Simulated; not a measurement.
# CsPbBr3: scans of the energy surface

The task, for CsPbBr3: relax the cell, get the zone-centre phonons and push the atoms along a low mode and relax.

Method: DFT PBEsol, scalar-relativistic, plane waves, PAW.

2 further runs of the same task are left out: 2 that didn't finish.

## Step 1: The system as given

The structure is tetragonal, space group I4/mcm (No. 140). The conventional cell has a = 8.198 Å, b = 8.198 Å, c = 12.086 Å, α = 90.00°, β = 90.00°, γ = 90.00°. Around Cs (site symmetry -42m) lie 8 Br at 3.70 to 4.10 Å. Pb (site symmetry 4/m) has 6 Br at 3.00 to 3.02 Å as nearest neighbours. Around Br (site symmetry 422) lie 2 Pb at 3.02 Å and 4 Cs at 4.10 Å. Around Br (site symmetry m2m) lie 2 Pb at 3.00 Å and 2 Cs at 3.70 Å.

Coordinates:

```cif
data_structure
_symmetry_space_group_name_H-M 'I4/mcm'
_symmetry_Int_Tables_number 140
_cell_length_a 8.1981
_cell_length_b 8.1981
_cell_length_c 12.0858
_cell_angle_alpha 90.000
_cell_angle_beta 90.000
_cell_angle_gamma 90.000
_cell_volume 812.28
loop_
_atom_site_label
_atom_site_type_symbol
_atom_site_symmetry_multiplicity
_atom_site_Wyckoff_symbol
_atom_site_fract_x
_atom_site_fract_y
_atom_site_fract_z
_atom_site_occupancy
Cs1 Cs 4 b 0.00000 0.50000 0.25000 1
Pb1 Pb 4 c 0.00000 0.00000 0.00000 1
Br1 Br 4 a 0.00000 0.00000 0.25000 1
Br2 Br 8 h 0.18452 0.68452 0.00000 1
```

Source of the structure: the Materials Project (structure only).

## Step 2: Quick check of gap, pressure and forces

input.yaml reads:

```yaml
crystal:
  lattice:
    - [-4.099070935, 4.099070935, 6.04291288]
    - [4.099070935, -4.099070935, 6.04291288]
    - [4.099070935, 4.099070935, -6.04291288]
  atoms:
    - { symbol: Cs, position: [0.75, 0.25, 0.5] }
    - { symbol: Cs, position: [0.25, 0.75, 0.5] }
    - { symbol: Pb, position: [0.0, 0.0, 0.0] }
    - { symbol: Pb, position: [0.5, 0.5, 0.0] }
    - { symbol: Br, position: [0.25, 0.25, 0.0] }
    - { symbol: Br, position: [0.75, 0.75, 0.0] }
    - { symbol: Br, position: [0.68451992, 0.18451992, 0.86903984] }
    - { symbol: Br, position: [0.31548008, 0.81548008, 0.13096016] }
    - { symbol: Br, position: [0.18451992, 0.31548008, 0.5] }
    - { symbol: Br, position: [0.81548008, 0.68451992, 0.5] }
basis:
  ecutwfc: 420
kpoints:
  mp_grid: { grid: [4, 4, 4] }
hamiltonian:
  xc: pbesol
scf:
  occupations: { method: gaussian, width: 0.1 }
output:
  forces: true
  stress: true
  eigenvalues: true
```

The run is started by

```sh
$ dft run input.yaml --threads 2 --pin off --max-ram 5120MiB --backend cpu --events-out ev --progress --plain --runs-dir out
```

What it wrote (excerpt; [...] marks lines left out):

```text
Warning: RAYON_NUM_THREADS=2 ignored (pool sized by the plan → 2); use --threads N
[...]
Pseudopotentials: kind: paw
Pseudopotential: Cs, paw, valence charge 9, recommended cutoff 420 eV (normal), Cs.paw
Pseudopotential: Pb, paw, valence charge 14, recommended cutoff 420 eV (normal), Pb.paw
Pseudopotential: Br, paw, valence charge 7, recommended cutoff 420 eV (normal), Br.paw
Functional definition: PBEsol
[...]
Crystal: 10 atoms, lattice volume = 406.141 Å³
Basis set: ecut = 420 eV, 7913 PW (Γ), exchange–correlation on 120×120×120 points (8 copies of the dense FFT grid, shifted against one another)
Bands: 54, of which v1, the nominal top of the filled ones, is band 44 counted from 1 (43 counted from 0)
[...]
E sigma→0 (E₀):  -51113.081272 eV
Fermi energy:    4.024989 eV
[...]
--- Forces (eV/Å), atoms counted from 1 ---
  atom   1  Cs    -0.00000000    -0.00000000    -0.00000000
  atom   2  Cs    -0.00000000     0.00000000     0.00000000
  atom   3  Pb     0.00000000    -0.00000000     0.00000000
  atom   4  Pb     0.00000000    -0.00000000     0.00000000
  atom   5  Br     0.00000000     0.00000000    -0.00000000
  atom   6  Br     0.00000000     0.00000000     0.00000000
  atom   7  Br     0.01551375     0.01551375     0.00000000
  atom   8  Br    -0.01551375    -0.01551375    -0.00000000
[...]
--- Stress (GPa, compression-positive) ---
       -0.664298       0.000000       0.000000
        0.000000      -0.664298      -0.000000
        0.000000      -0.000000      -0.895540
  P = ⅓ Tr σ = -0.7414 GPa (-7.414 kbar)
--- Band table (eV; the first three rows and the last of 13) ---
[...]
```

Wall time 8.4 s (2 threads of Arm Neoverse V2, shared host); peak memory 0.82 GiB.

Read-out: pressure -0.7 GPa, largest force 0.02 eV/Å, gap on this mesh 1.74 eV. By this gap the next run takes a mesh of 6×6×6 and a smearing of 0.02 eV.

(Continued in part 2 of 4.)
